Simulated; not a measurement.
# LiPb: biaxial against axial strain, part 2 of 4

This session takes LiPb and sets out to strain the cell in the xy plane and along z independently.

DFT PBEsol, scalar-relativistic, plane waves, PAW.

### 12 At p = -0.050, q = -0.025

Contents of input.yaml:

```yaml
crystal:
  lattice:
    - [2.3688252697, 1.3676419071, 2.01110325]
    - [-2.3688252697, 1.3676419071, 2.01110325]
    - [0.0, -2.7352838143, 2.01110325]
  atoms:
    - { symbol: Li, position: [0.5, 0.5, 0.5] }
    - { symbol: Pb, position: [0.0, 0.0, 0.0] }
basis:
  ecutwfc: 420
kpoints:
  mp_grid: { grid: [12, 12, 12] }
hamiltonian:
  xc: pbesol
scf:
  occupations: { method: gaussian, width: 0.15 }
output:
  forces: true
  stress: true
  eigenvalues: true
  write_density: true
  write_potential: true
  elf: true
  volumetric_format: npy
```

Command:

```bash
$ dft run input.yaml --threads 1 --pin off --max-ram 2560MiB --backend cpu --events-out ev --progress --plain --runs-dir out
```

Log:

```text
[... 31 lines left out ...]
SCF 1 converged in 7 iterations: F = -11958.457636 eV  dr2 = 1.68e-8
SCF converged after 7 iterations
Free energy (F): -11958.457636 eV
Harris-Foulkes:  -11958.457636 eV  (|F-HF|=1.68e-8)
Internal energy: -11958.447394 eV  (E = F + TS)
E sigma→0 (E₀):  -11958.452515 eV
Entropy (-TS):   -0.010242 eV (-5.121 meV/atom)
Fermi energy:    9.719916 eV
--- Per-component energies (eV) ---
  E_band       = -118.890604
  E_kinetic    = 314.742219
  E_local      = -1160.662548  (includes V_loc(G=0)·N_el)
  E_nonlocal   = 318.427570
  E_hartree    = 453.321676
  E_xc         = -230.565267
  E_vxc        = -147.914920  (∫ρ·V_xc dr)
  E_paw        = -10277.001627  (= ΣΔE_a)
  E_vpaw       = -350.130793  (= ΣTr[D̂ρ^β])
  E_aug_tail   = 0.000065  (compensation charges beyond the density's cutoff)
  E_ewald      = -1376.771597
  E_core_change = 0.062117  (= ΣΔE_core)
  E_smearing   = -0.010242  (= −TS)
  E_closure    = -0.000000  (closes the sum)
  Σ components = -11958.457636   (vs F -11958.457636, Δ=0.00e0)
--- Forces (eV/Å), atoms counted from 1 ---
  atom   1  Li     0.00000000    -0.00000000    -0.00000000
  atom   2  Pb    -0.00000000    -0.00000000    -0.00000000
  max |Σ_I F_I| component: 6.38e-30 eV/Å
--- Stress (GPa, compression-positive) ---
        5.422992       0.000000       0.000000
        0.000000       5.422992       0.000000
        0.000000       0.000000       3.684633
  P = ⅓ Tr σ = 4.8435 GPa (48.435 kbar)
--- Band table (eV; the first three rows and the last of 189) ---
  k-point 0: bands = ["-36.3162", "-7.3480", "-7.3480", "-6.9868", "-6.9868", "-6.9769", "-1.5295", "11.9809", "11.9809", "12.2667", "16.3137", "16.4836", "16.4836"]
  k-point 1: bands = ["-36.3160", "-7.3465", "-7.3274", "-6.9947", "-6.9906", "-6.9801", "-1.4510", "11.2184", "12.0908", "12.2939", "16.3541", "16.5402", "17.4069"]
  k-point 2: bands = ["-36.3156", "-7.3423", "-7.2713", "-7.0162", "-7.0095", "-6.9803", "-1.2179", "9.6484", "12.4148", "12.6034", "16.3597", "16.7100", "19.2939"]
  k-point 188: bands = ["-36.3096", "-7.2389", "-7.2389", "-7.2381", "-6.8080", "-6.8080", "4.3459", "8.6774", "9.0465", "9.0465", "11.9810", "12.3057", "12.3057"]
```

Wall time 13 s (1 thread of Arm Neoverse N1, shared host); peak memory 0.36 GiB.

The maps below are laid out on this run's own conventional cell (a, b, c = 4.738, 4.738, 6.033 Å).

Density in a lattice plane of the grid's cell (edges 4.74 and 6.03 Å, at 0.000 of the third edge), which holds Li and Pb.

Ten even steps from ' ' (0.07 e/Å³) to '@' (10.38 e/Å³):
```
##++--..                      ..--++
--::..                          ..::
                                    
                                    
                                    
                                    
                                    
                                    
==::                              ::
%%++                              ++
==::                              ::
                                    
                                    
                                    
                                    
                                    
                                    
--::..                          ..::
##++--..                      ..--++
@@##==..                      ..==##
```
Columns run along the first of these edges and rows up along the second, over one cell in 18 and 20 even steps from the bottom left corner. Atoms in the plane (fractional): Li at (1.00, 0.50), Pb at (0.00, 0.00).

ELF in the same plane.

Ten even steps from '0' (0.00) to '9' (0.96):
```
002433332223333420
223433322222333432
443333333333333334
333333333333333333
333333334443333333
222223344444332222
001123333333332110
100023333333332000
972012333333321027
994012333333321049
972012333333321027
100023333333332000
001123333333332110
222223344444332222
333333334443333333
333333333333333333
443333333333333334
223433322222333432
002433332223333420
001343332223334310
```
Columns run along the first of these edges and rows up along the second, over one cell in 18 and 20 even steps from the bottom left corner. Atoms in the plane (fractional): Li at (1.00, 0.50), Pb at (0.00, 0.00).

Both are smooth fields of the valence electrons: close to the nuclei they are not physical.

### 13 Point p = -0.050, q = 0.025

Contents of input.yaml:

```yaml
crystal:
  lattice:
    - [2.3688252697, 1.3676419071, 2.11423675]
    - [-2.3688252697, 1.3676419071, 2.11423675]
    - [0.0, -2.7352838143, 2.11423675]
  atoms:
    - { symbol: Li, position: [0.5, 0.5, 0.5] }
    - { symbol: Pb, position: [0.0, 0.0, 0.0] }
basis:
  ecutwfc: 420
kpoints:
  mp_grid: { grid: [12, 12, 12] }
hamiltonian:
  xc: pbesol
scf:
  occupations: { method: gaussian, width: 0.15 }
output:
  forces: true
  stress: true
  eigenvalues: true
```

Command:

```bash
$ dft run input.yaml --threads 1 --pin off --max-ram 2560MiB --backend cpu --events-out ev --progress --plain --runs-dir out
```

Log, cut to the lines that bear on the results:

```text
[...]
SCF converged after 7 iterations
Free energy (F): -11958.482583 eV
[...]
E sigma→0 (E₀):  -11958.477543 eV
Entropy (-TS):   -0.010081 eV (-5.040 meV/atom)
Fermi energy:    9.030577 eV
[...]
--- Forces (eV/Å), atoms counted from 1 ---
  atom   1  Li     0.00000000    -0.00000000     0.00000000
  atom   2  Pb     0.00000000     0.00000000     0.00000000
[...]
--- Stress (GPa, compression-positive) ---
        3.380025       0.000000       0.000000
        0.000000       3.380025       0.000000
        0.000000       0.000000       0.465826
  P = ⅓ Tr σ = 2.4086 GPa (24.086 kbar)
--- Band table (eV; the first three rows and the last of 189) ---
  k-point 0: bands = ["-36.9603", "-7.9210", "-7.9210", "-7.6214", "-7.6214", "-7.6053", "-1.8858", "11.1967", "11.1967", "11.8199", "15.1919", "15.7180", "15.7180"]
[...]
```

Run time: 9.8 s. Hardware: 1 thread of Arm Neoverse N1, shared host; peak memory 0.36 GiB.

### 14 At p = -0.025, q = -0.050

input.yaml, as its differences from that of step 13:

```diff
@@ -2,5 +2,5 @@
   lattice:
-    - [2.3688252697, 1.3676419071, 2.11423675]
-    - [-2.3688252697, 1.3676419071, 2.11423675]
-    - [0.0, -2.7352838143, 2.11423675]
+    - [2.4311627768, 1.4036324836, 1.9595365]
+    - [-2.4311627768, 1.4036324836, 1.9595365]
+    - [0.0, -2.8072649673, 1.9595365]
   atoms:
```

Command:

```bash
$ dft run input.yaml --threads 1 --pin off --max-ram 2560MiB --backend cpu --events-out ev --progress --plain --runs-dir out
```

Log, cut to the lines that bear on the results:

```text
Warning: RAYON_NUM_THREADS=1 ignored (pool sized by the plan → 1); use --threads N
[...]
Pseudopotentials: kind: paw
Pseudopotential: Li, paw, valence charge 3, recommended cutoff 420 eV (normal), Li.paw
Pseudopotential: Pb, paw, valence charge 14, recommended cutoff 420 eV (normal), Pb.paw
Functional definition: PBEsol
[...]
Crystal: 2 atoms, lattice volume = 40.121 Å³
[...]
  atom   1  Li     0.00000000     0.00000000     0.00000000
  atom   2  Pb     0.00000000     0.00000000     0.00000000
[...]
--- Stress (GPa, compression-positive) ---
        3.194643       0.000000       0.000000
        0.000000       3.194643      -0.000000
        0.000000      -0.000000       3.885012
  P = ⅓ Tr σ = 3.4248 GPa (34.248 kbar)
--- Band table (eV; the first three rows and the last of 189) ---
  k-point 0: bands = ["-36.6606", "-7.6420", "-7.6420", "-7.3063", "-7.3029", "-7.3029", "-1.7172", "11.6399", "11.7367", "11.7367", "15.7053", "16.0558", "16.0558"]
[...]
```

Wall time 9.6 s (1 thread of Arm Neoverse N1, shared host); peak memory 0.36 GiB.

### 15 At p = -0.025, q = 0.000

input.yaml, as its differences from that of step 14:

```diff
@@ -2,5 +2,5 @@
   lattice:
-    - [2.4311627768, 1.4036324836, 1.9595365]
-    - [-2.4311627768, 1.4036324836, 1.9595365]
-    - [0.0, -2.8072649673, 1.9595365]
+    - [2.4311627768, 1.4036324836, 2.06267]
+    - [-2.4311627768, 1.4036324836, 2.06267]
+    - [0.0, -2.8072649673, 2.06267]
   atoms:
```

Command:

```bash
$ dft run input.yaml --threads 1 --pin off --max-ram 2560MiB --backend cpu --events-out ev --progress --plain --runs-dir out
```

Log, cut to the lines that bear on the results:

```text
Warning: RAYON_NUM_THREADS=1 ignored (pool sized by the plan → 1); use --threads N
[...]
Pseudopotentials: kind: paw
Pseudopotential: Li, paw, valence charge 3, recommended cutoff 420 eV (normal), Li.paw
Pseudopotential: Pb, paw, valence charge 14, recommended cutoff 420 eV (normal), Pb.paw
Functional definition: PBEsol
[...]
Crystal: 2 atoms, lattice volume = 42.233 Å³
[...]
  atom   1  Li     0.00000000     0.00000000    -0.00000000
  atom   2  Pb    -0.00000000     0.00000000     0.00000000
[...]
--- Stress (GPa, compression-positive) ---
        1.595031       0.000000       0.000000
        0.000000       1.595031       0.000000
        0.000000       0.000000       0.196912
  P = ⅓ Tr σ = 1.1290 GPa (11.290 kbar)
--- Band table (eV; the first three rows and the last of 189) ---
  k-point 0: bands = ["-37.3161", "-8.2127", "-8.2127", "-7.9290", "-7.9290", "-7.9216", "-2.0748", "10.9186", "10.9186", "11.1934", "14.5656", "15.2642", "15.2642"]
[...]
```

Run time: 9.8 s. Hardware: 1 thread of Arm Neoverse N1, shared host; peak memory 0.36 GiB.

### 16 Point p = -0.025, q = 0.050

input.yaml, as its differences from that of step 15:

```diff
@@ -2,5 +2,5 @@
   lattice:
-    - [2.4311627768, 1.4036324836, 2.06267]
-    - [-2.4311627768, 1.4036324836, 2.06267]
-    - [0.0, -2.8072649673, 2.06267]
+    - [2.4311627768, 1.4036324836, 2.1658035]
+    - [-2.4311627768, 1.4036324836, 2.1658035]
+    - [0.0, -2.8072649673, 2.1658035]
   atoms:
@@ -20 +20,5 @@
   eigenvalues: true
+  write_density: true
+  write_potential: true
+  elf: true
+  volumetric_format: npy
```

Command:

```bash
$ dft run input.yaml --threads 1 --pin off --max-ram 2560MiB --backend cpu --events-out ev --progress --plain --runs-dir out
```

Log:

```text
[... 31 lines left out ...]
SCF 1 converged in 7 iterations: F = -11958.499845 eV  dr2 = 2.38e-8
SCF converged after 7 iterations
Free energy (F): -11958.499845 eV
Harris-Foulkes:  -11958.499845 eV  (|F-HF|=2.40e-8)
Internal energy: -11958.489823 eV  (E = F + TS)
E sigma→0 (E₀):  -11958.494834 eV
Entropy (-TS):   -0.010021 eV (-5.011 meV/atom)
Fermi energy:    8.086655 eV
--- Per-component energies (eV) ---
  E_band       = -143.437810
  E_kinetic    = 312.142964
  E_local      = -1247.906255  (includes V_loc(G=0)·N_el)
  E_nonlocal   = 318.315356
  E_hartree    = 484.957020
  E_xc         = -229.445497
  E_vxc        = -146.411338  (∫ρ·V_xc dr)
  E_paw        = -10276.624879  (= ΣΔE_a)
  E_vpaw       = -349.498360  (= ΣTr[D̂ρ^β])
  E_aug_tail   = 0.000058  (compensation charges beyond the density's cutoff)
  E_ewald      = -1319.990706
  E_core_change = 0.062117  (= ΣΔE_core)
  E_smearing   = -0.010021  (= −TS)
  E_closure    = -0.000000  (closes the sum)
  Σ components = -11958.499845   (vs F -11958.499845, Δ=0.00e0)
--- Forces (eV/Å), atoms counted from 1 ---
  atom   1  Li     0.00000000     0.00000000     0.00000000
  atom   2  Pb    -0.00000000     0.00000000     0.00000000
  max |Σ_I F_I| component: 3.40e-30 eV/Å
--- Stress (GPa, compression-positive) ---
        0.212997       0.000000       0.000000
        0.000000       0.212997       0.000000
        0.000000       0.000000      -2.213113
  P = ⅓ Tr σ = -0.5957 GPa (-5.957 kbar)
--- Band table (eV; the first three rows and the last of 189) ---
  k-point 0: bands = ["-37.9123", "-8.7448", "-8.7448", "-8.5093", "-8.5093", "-8.4979", "-2.4014", "10.1962", "10.1962", "10.7908", "13.5553", "14.5723", "14.5723"]
  k-point 1: bands = ["-37.9122", "-8.7439", "-8.7304", "-8.5145", "-8.5112", "-8.5005", "-2.3326", "9.5269", "10.2894", "10.7392", "13.7347", "14.6350", "15.3474"]
  k-point 2: bands = ["-37.9119", "-8.7414", "-8.6912", "-8.5285", "-8.5214", "-8.5025", "-2.1300", "8.0941", "10.5638", "10.9678", "13.8393", "14.8234", "17.1123"]
  k-point 188: bands = ["-37.9087", "-8.6708", "-8.6708", "-8.6706", "-8.3791", "-8.3791", "2.2644", "7.0156", "7.7543", "7.7543", "10.2806", "10.8650", "10.8650"]
```

Wall time 14 s (1 thread of Arm Neoverse N1, shared host); peak memory 0.37 GiB.

The maps below are laid out on this run's own conventional cell (a, b, c = 4.862, 4.862, 6.497 Å).

Density in a lattice plane of the grid's cell (edges 4.86 and 6.50 Å, at 0.000 of the third edge), which holds Li and Pb.

Ten even steps from '0' (0.06 e/Å³) to '9' (10.38 e/Å³):
```
652100000000000125
221000000000000012
000000000000000000
000000000000000000
000000000000000000
000000000000000000
000000000000000000
000000000000000000
320000000000000002
950000000000000005
320000000000000002
000000000000000000
000000000000000000
000000000000000000
000000000000000000
000000000000000000
000000000000000000
221000000000000012
652100000000000125
973100000000000137
```
Columns run along the first of these edges and rows up along the second, over one cell in 18 and 20 even steps from the bottom left corner. Atoms in the plane (fractional): Li at (0.00, 0.50), Pb at (0.00, 0.00).

ELF in the same plane.

Values, 12 rows by 8 columns:
```
0.16 0.38 0.38 0.30 0.24 0.30 0.38 0.38
0.38 0.35 0.32 0.30 0.32 0.30 0.32 0.35
0.31 0.28 0.28 0.37 0.41 0.37 0.28 0.28
0.09 0.17 0.31 0.39 0.40 0.39 0.31 0.17
0.43 0.01 0.28 0.34 0.34 0.34 0.28 0.01
1.00 0.19 0.21 0.29 0.28 0.29 0.21 0.19
0.43 0.01 0.28 0.34 0.34 0.34 0.28 0.01
0.09 0.17 0.31 0.39 0.40 0.39 0.31 0.17
0.31 0.28 0.28 0.37 0.41 0.37 0.28 0.28
0.38 0.35 0.32 0.30 0.32 0.30 0.32 0.35
0.16 0.38 0.38 0.30 0.24 0.30 0.38 0.38
0.00 0.22 0.38 0.32 0.24 0.32 0.38 0.22
```
Columns run along the first of these edges and rows up along the second, over one cell in 8 and 12 even steps from the bottom left corner. Atoms in the plane (fractional): Li at (0.00, 0.50), Pb at (0.00, 0.00).

Both are smooth fields of the valence electrons: close to the nuclei they are not physical.

### 17 Point p = 0.000, q = -0.025

Contents of input.yaml:

```yaml
crystal:
  lattice:
    - [2.4935002839, 1.4396230601, 2.01110325]
    - [-2.4935002839, 1.4396230601, 2.01110325]
    - [0.0, -2.8792461203, 2.01110325]
  atoms:
    - { symbol: Li, position: [0.5, 0.5, 0.5] }
    - { symbol: Pb, position: [0.0, 0.0, 0.0] }
basis:
  ecutwfc: 420
kpoints:
  mp_grid: { grid: [12, 12, 12] }
hamiltonian:
  xc: pbesol
scf:
  occupations: { method: gaussian, width: 0.15 }
output:
  forces: true
  stress: true
  eigenvalues: true
```

Command:

```bash
$ dft run input.yaml --threads 1 --pin off --max-ram 2560MiB --backend cpu --events-out ev --progress --plain --runs-dir out
```

Log, cut to the lines that bear on the results:

```text
Warning: RAYON_NUM_THREADS=1 ignored (pool sized by the plan → 1); use --threads N
[...]
Pseudopotentials: kind: paw
Pseudopotential: Li, paw, valence charge 3, recommended cutoff 420 eV (normal), Li.paw
Pseudopotential: Pb, paw, valence charge 14, recommended cutoff 420 eV (normal), Pb.paw
Functional definition: PBEsol
[...]
Crystal: 2 atoms, lattice volume = 43.316 Å³
[...]
  atom   1  Li    -0.00000000     0.00000000     0.00000000
  atom   2  Pb     0.00000000     0.00000000    -0.00000000
[...]
--- Stress (GPa, compression-positive) ---
       -0.054313       0.000000       0.000000
        0.000000      -0.054313      -0.000000
       -0.000000      -0.000000       0.458759
  P = ⅓ Tr σ = 0.1167 GPa (1.167 kbar)
--- Band table (eV; the first three rows and the last of 189) ---
  k-point 0: bands = ["-37.6349", "-8.4847", "-8.4847", "-8.2213", "-8.2188", "-8.2188", "-2.2458", "10.6110", "10.7006", "10.7006", "14.0176", "14.8777", "14.8777"]
[...]
```

Run time: 10 s. Hardware: 1 thread of Arm Neoverse N1, shared host; peak memory 0.37 GiB.

### 18 Point p = 0.000, q = 0.025

input.yaml, as its differences from that of step 17:

```diff
@@ -2,5 +2,5 @@
   lattice:
-    - [2.4935002839, 1.4396230601, 2.01110325]
-    - [-2.4935002839, 1.4396230601, 2.01110325]
-    - [0.0, -2.8792461203, 2.01110325]
+    - [2.4935002839, 1.4396230601, 2.11423675]
+    - [-2.4935002839, 1.4396230601, 2.11423675]
+    - [0.0, -2.8792461203, 2.11423675]
   atoms:
```

Command:

```bash
$ dft run input.yaml --threads 1 --pin off --max-ram 2560MiB --backend cpu --events-out ev --progress --plain --runs-dir out
```

Log, cut to the lines that bear on the results:

```text
[...]
SCF converged after 7 iterations
Free energy (F): -11958.508433 eV
[...]
E sigma→0 (E₀):  -11958.503438 eV
Entropy (-TS):   -0.009989 eV (-4.995 meV/atom)
Fermi energy:    7.802432 eV
[...]
--- Forces (eV/Å), atoms counted from 1 ---
  atom   1  Li     0.00000000    -0.00000000     0.00000000
  atom   2  Pb     0.00000000     0.00000000    -0.00000000
[...]
--- Stress (GPa, compression-positive) ---
       -1.125922       0.000000       0.000000
        0.000000      -1.125922       0.000000
        0.000000       0.000000      -2.269509
  P = ⅓ Tr σ = -1.5071 GPa (-15.071 kbar)
--- Band table (eV; the first three rows and the last of 189) ---
  k-point 0: bands = ["-38.2420", "-9.0138", "-9.0138", "-8.7914", "-8.7914", "-8.7860", "-2.5734", "9.9479", "9.9479", "10.2109", "12.9915", "14.1622", "14.1622"]
[...]
```

It took 10 s on 1 thread of Arm Neoverse N1, shared host; peak memory 0.37 GiB.

### 19 At p = 0.025, q = -0.050

input.yaml, as its differences from that of step 18:

```diff
@@ -2,5 +2,5 @@
   lattice:
-    - [2.4935002839, 1.4396230601, 2.11423675]
-    - [-2.4935002839, 1.4396230601, 2.11423675]
-    - [0.0, -2.8792461203, 2.11423675]
+    - [2.555837791, 1.4756136366, 1.9595365]
+    - [-2.555837791, 1.4756136366, 1.9595365]
+    - [0.0, -2.9512272733, 1.9595365]
   atoms:
```

Command:

```bash
$ dft run input.yaml --threads 1 --pin off --max-ram 2560MiB --backend cpu --events-out ev --progress --plain --runs-dir out
```

Log, cut to the lines that bear on the results:

```text
[...]
SCF converged after 7 iterations
Free energy (F): -11958.507057 eV
[...]
E sigma→0 (E₀):  -11958.502021 eV
Entropy (-TS):   -0.010073 eV (-5.036 meV/atom)
Fermi energy:    8.113070 eV
[...]
--- Forces (eV/Å), atoms counted from 1 ---
  atom   1  Li    -0.00000000     0.00000000     0.00000000
  atom   2  Pb     0.00000000     0.00000000     0.00000000
[...]
--- Stress (GPa, compression-positive) ---
       -1.427830      -0.000000      -0.000000
       -0.000000      -1.427830      -0.000000
       -0.000000      -0.000000       1.022195
  P = ⅓ Tr σ = -0.6112 GPa (-6.112 kbar)
--- Band table (eV; the first three rows and the last of 189) ---
  k-point 0: bands = ["-37.9150", "-8.7398", "-8.7398", "-8.5061", "-8.4930", "-8.4930", "-2.4011", "10.0710", "10.5379", "10.5379", "13.5419", "14.5557", "14.5557"]
[...]
```

Run time: 10 s. Hardware: 1 thread of Arm Neoverse N1, shared host; peak memory 0.37 GiB.

(Part 2 of 4 ends here.)
